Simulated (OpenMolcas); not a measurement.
**Ni⁴⁺ among point charges: CASSCF and CASPT2 levels and susceptibility**

How does a field of 5 point charges split the states of Ni⁴⁺, and what χT follows?

Program: OpenMolcas 26.06. Level of theory: state-averaged CASSCF and CASPT2, spin-orbit coupling by RASSI with atomic mean-field integrals. These are calculated values, not measurements, unless marked.

## Step 1: Starting point

| Property | Result |
| --- | --- |
| Species | Ni⁴⁺ (nickel, Z = 28, 24 electrons) |
| Basis | ANO-RCC-VTZP [6s5p3d2f1g], 59 functions |
| Scalar Hamiltonian | DKH2, point nucleus |
| Inactive shells | 1s 2s 2p 3s 3p |
| Active space | 6 electrons in 5 orbitals (3d) |
| Some configurations of this space | 3d⁶ |
| Orbitals | optimised for each spin and parity, averaged over all roots |

The outer shells:

3d6
```
3d [↑↓][↑ ][↑ ][↑ ][↑ ]
```

The ion sits among 5 point charges of -2 e arranged as a square pyramid (C4v), 1.96 Å from the ion, with the axial distance 1.725 Å.

The work runs as a chain of OpenMolcas steps in one folder; each step below is one input file. Labels, J, g values, rates, χT and fits are worked out afterwards by a script from the matrices that RASSI stores.

## Step 2: One- and two-electron integrals

a.inp

```
&GATEWAY
Coord
1

Ni 0.0 0.0 0.0
Basis=ANO-RCC-VTZP
Group=NoSym
NoMove
AngMom=0.0 0.0 0.0
AMFI
XField
5 Angstrom 0
1.960000 0.000000 0.000000 -2.000000
0.000000 1.960000 0.000000 -2.000000
-1.960000 0.000000 0.000000 -2.000000
0.000000 -1.960000 0.000000 -2.000000
0.000000 0.000000 1.724800 -2.000000
&SEWARD
```

The log of the run:

```text
Basis set label: NI.ANO-RCC...6S5P3D2F1G.

      Electronic valence basis set:
      ------------------
      Associated Effective Charge  28.000000 au
      Associated Actual Charge     28.000000 au
      Nuclear Model: Point charge

      Shell  nPrim  nBasis  Cartesian Spherical Contaminant
         s      21       6        X
         p      15       5        X
         d      10       3                 X
         f       6       2                 X
         g       4       1                 X
                  Relativistic Douglas-Kroll-Hess integrals:
                    - DKH order of Hamiltonian: 2
                    - DKH order of Properties : 0
                  Atomic mean-field integrals
```

## Step 3: CASSCF: quintets, 5 roots

a.inp

```
&RASSCF
FileOrb=start.orb
Symmetry=1
Spin=5
nActEl=6 0 0
Inactive=9
Ras2=5
CIRoot=5 5 1
SDav=5
CIMx=300
Iter=120 100
PrWF=0.3
OrbListing=Nothing
MaxOrb=0
>>> COPY $Project.JobIph JOB001
```

start.orb holds the contracted functions of the basis, ordered by shell, or the orbitals of the step before.

The log of the run, cut to the lines that bear on the results:

```text
[...]
      Number of active orbitals                  5
[...]
      Spin quantum number                      2.0
[...]
      Active orbitals                            5
[...]
      Number of CSFs                             5
      Number of root(s) required                 5
[...]
      Convergence after  8 iterations
[...]
      Natural orbitals and occupation numbers for root  1
      sym 1:   1.000000   1.000000   2.000000   1.000000   1.000000
      Natural orbitals and occupation numbers for root  2
      sym 1:   2.000000   1.000000   1.000000   1.000000   1.000000
      Natural orbitals and occupation numbers for root  3
      sym 1:   1.000000   2.000000   1.000000   1.000000   1.000000
::    RASSCF root number  1 Total energy:  -1526.18149378
::    RASSCF root number  2 Total energy:  -1526.18149378
::    RASSCF root number  3 Total energy:  -1526.17828120
::    RASSCF root number  4 Total energy:  -1526.17250490
::    RASSCF root number  5 Total energy:  -1526.16399785
```

## Step 4: CASSCF: triplets, 45 roots

a.inp

```
&RASSCF
FileOrb=start.orb
Symmetry=1
Spin=3
nActEl=6 0 0
Inactive=9
Ras2=5
CIRoot=45 45 1
SDav=45
CIMx=300
Iter=120 100
PrWF=0.3
OrbListing=Nothing
MaxOrb=0
>>> COPY $Project.JobIph JOB002
```

The log of the run, cut to the lines that bear on the results:

```text
[...]
      Number of active orbitals                  5
[...]
      Spin quantum number                      1.0
[...]
      Active orbitals                            5
[...]
      Number of CSFs                            45
      Number of root(s) required                45
[...]
      Convergence after  7 iterations
[...]
      Natural orbitals and occupation numbers for root  1
      sym 1:   1.382743   1.614839   0.645789   0.994735   1.361893
      Natural orbitals and occupation numbers for root  2
      sym 1:   0.994735   1.614839   0.645789   1.382743   1.361893
      Natural orbitals and occupation numbers for root  3
      sym 1:   1.448697   1.414277   0.886459   0.801870   1.448697
::    RASSCF root number  1 Total energy:  -1526.04994205
::    RASSCF root number  2 Total energy:  -1526.04994205
::    RASSCF root number  3 Total energy:  -1526.04674891
[...]
::    RASSCF root number 27 Total energy:  -1526.00509202
::    RASSCF root number 28 Total energy:  -1526.00509202
::    RASSCF root number 29 Total energy:  -1526.00414017
::    RASSCF root number 30 Total energy:  -1526.00399197
```

## Step 5: Reference wave functions, singlets, 50 roots

a.inp

```
&RASSCF
FileOrb=start.orb
Symmetry=1
Spin=1
nActEl=6 0 0
Inactive=9
Ras2=5
CIRoot=50 50 1
SDav=50
CIMx=300
Iter=120 100
PrWF=0.3
OrbListing=Nothing
MaxOrb=0
>>> COPY $Project.JobIph JOB003
```

The log of the run, cut to the lines that bear on the results:

```text
[...]
      Number of active orbitals                  5
[...]
      Spin quantum number                      0.0
[...]
      Active orbitals                            5
[...]
      Number of CSFs                            50
      Number of root(s) required                50
[...]
      Convergence after  7 iterations
[...]
      Natural orbitals and occupation numbers for root  1
      sym 1:   0.347456   1.796738   1.732221   1.796738   0.326848
      Natural orbitals and occupation numbers for root  2
      sym 1:   1.722373   1.532776   0.535346   1.255661   0.953843
      Natural orbitals and occupation numbers for root  3
      sym 1:   1.722373   1.532776   0.953843   1.255661   0.535346
::    RASSCF root number  1 Total energy:  -1525.98657221
::    RASSCF root number  2 Total energy:  -1525.98468580
::    RASSCF root number  3 Total energy:  -1525.98468580
[...]
::    RASSCF root number 27 Total energy:  -1525.91451670
::    RASSCF root number 28 Total energy:  -1525.90530139
::    RASSCF root number 29 Total energy:  -1525.88111151
::    RASSCF root number 30 Total energy:  -1525.88111151
```

## Step 6: RASSI: spin-orbit coupling between the states

a.inp

```
&RASSI
NrOfJobIphs=3 5 45 50
1 2 3 4 5
1 2 3 4 5 6 7 8 9 10 11 12 13 14 15 16 17 18 19 20 21 22 23 24 25 26 27
28 29 30 31 32 33 34 35 36 37 38 39 40 41 42 43 44 45
1 2 3 4 5 6 7 8 9 10 11 12 13 14 15 16 17 18 19 20 21 22 23 24 25 26 27
28 29 30 31 32 33 34 35 36 37 38 39 40 41 42 43 44 45 46 47 48 49 50
IphNames
JOB001
JOB002
JOB003
EJob
SpinOrbit
DIPRint=1.0
SOCoupling=1000.0
Subsets=2
Property=9
'ANGMOM' 1 'ANGMOM' 2 'ANGMOM' 3 'MLTPL  1' 1 'MLTPL  1' 2 'MLTPL  1' 3
'AMFI' 1 'AMFI' 2 'AMFI' 3
SOProperty=3
'ANGMOM' 1 'ANGMOM' 2 'ANGMOM' 3
```

The log of the run, cut to the lines that bear on the results:

```text
SPIN-FREE ENERGIES:
  (Shifted by EMIN (a.u.) =      -1526.1814937783)
 SF State       Relative EMIN(au)   Rel lowest level(eV)    D:o, cm**(-1)      L_eff
     1             0.0000000000        0.0000000000              0.0000         2.0
     2             0.0000000000        0.0000000000              0.0000         2.0
     3             0.0032125787        0.0874187199            705.0795         2.0
     4             0.0089888794        0.2445998682           1972.8310         2.0
     5             0.0174959282        0.4760884597           3839.9124         2.0
     6             0.1315517272        3.5797048615          28872.2668         4.9
     7             0.1315517272        3.5797048615          28872.2668         4.9
     8             0.1347448724        3.6665947681          29573.0812         4.9
     9             0.1359206973        3.6985905944          29831.1449         4.9
    10             0.1360723142        3.7027162992          29864.4210         4.9
[...]
Eigenvalues of complex Hamiltonian:
   -----------------------------------
  (Shifted by EMIN (a.u.) =      -1526.1814937783)
 SO State       Relative EMIN(au)   Rel lowest level(eV)    D:o, cm**(-1)     J-value
     1            -0.0026643435        0.0000000000              0.0000         3.4
     2            -0.0025859519        0.0021331439             17.2050         3.6
     3            -0.0025859519        0.0021331439             17.2050         3.6
     4            -0.0025216336        0.0038833356             31.3212         3.9
     5            -0.0025012850        0.0044370487             35.7872         3.3
     6            -0.0024025458        0.0071238793             57.4580         2.6
     7            -0.0024025458        0.0071238793             57.4580         2.6
     8             0.0004823372        0.0856255446            690.6166         2.8
     9             0.0009224674        0.0976020958            787.2140         2.6
    10             0.0009224674        0.0976020958            787.2140         2.6
    11             0.0038495319        0.1772515789           1429.6304         1.9
[...]
```

Time for these steps: 28 s (1 thread, shared host).

Spin-free states:

| state | degeneracy | E (cm-1) | free-ion L (%) |
| --- | --- | --- | --- |
| quintet | 2 | 0 | D (100) |
| quintet | 1 | 705 | D (100) |
| quintet | 1 | 1973 | D (100) |
| quintet | 1 | 3840 | D (100) |
| triplet | 2 | 28872 | H (94) |
| triplet | 1 | 29573 | H (95) |
| triplet | 1 | 29831 | H (96) |
| triplet | 2 | 29864 | H (97) |
| triplet | 1 | 30309 | H (84) |
| triplet | 1 | 30523 | H (98) |
| triplet | 2 | 30614 | H (87) |
| triplet | 1 | 30874 | H (94) |
| triplet | 2 | 33080 | P (67) |
| triplet | 1 | 33810 | P (93) |
| triplet | 1 | 34321 | F (86) |
| triplet | 2 | 34863 | F (88) |
| triplet | 1 | 34941 | F (84) |
| triplet | 1 | 35040 | F (95) |
| triplet | 2 | 35153 | F (67) |
| triplet | 1 | 37340 | G (86) |
| triplet | 2 | 37416 | G (93) |
| triplet | 1 | 37997 | G (100) |
| triplet | 1 | 38388 | G (90) |
| triplet | 2 | 38716 | G (88) |

With spin-orbit coupling:

```tsv
E (cm-1)	Degeneracy	2S+1	g
0.0	1	5	
17.2	2	5	0.00 0.00 1.03
31.3	1	5	
35.8	1	5	
57.5	2	5	0.00 0.00 8.09
690.6	1	5	
787.2	2	5	0.00 0.00 4.88
1430	1	5	
1447	1	5	
1769	2	5	0.00 0.00 4.08
1819	1	5	
2186	1	5	
2199	1	5	
2504	2	5	0.00 0.00 5.57
2619	1	5	
4431	1	5	
4503	2	5	0.00 0.00 2.34
4683	1	5	
4684	1	5	
28968	1	3	
28988	1	3	
29255	2	3	0.00 0.00 8.18
29412	1	3	
29665	1	3
```

The table of states holds 24 of 75 computed; the rest, higher up, is left out. Principal g values are given for doublets only; a zero marks a field direction without first-order Zeeman splitting.

Powder χT (cm³ K/mol): 0.69 at 2 K, 1.72 at 5 K, 3.08 at 10 K, 4.29 at 20 K, 4.92 at 50 K, 5.02 at 100 K, 5.05 at 150 K, 5.06 at 200 K, 5.06 at 250 K, 5.06 at 300 K.

(Continued in part 2 of 2.)

Time and hardware: of two timed runs behind this, the shorter took 20 s of wall time and the longer 28 s, on one thread (processor not recorded).
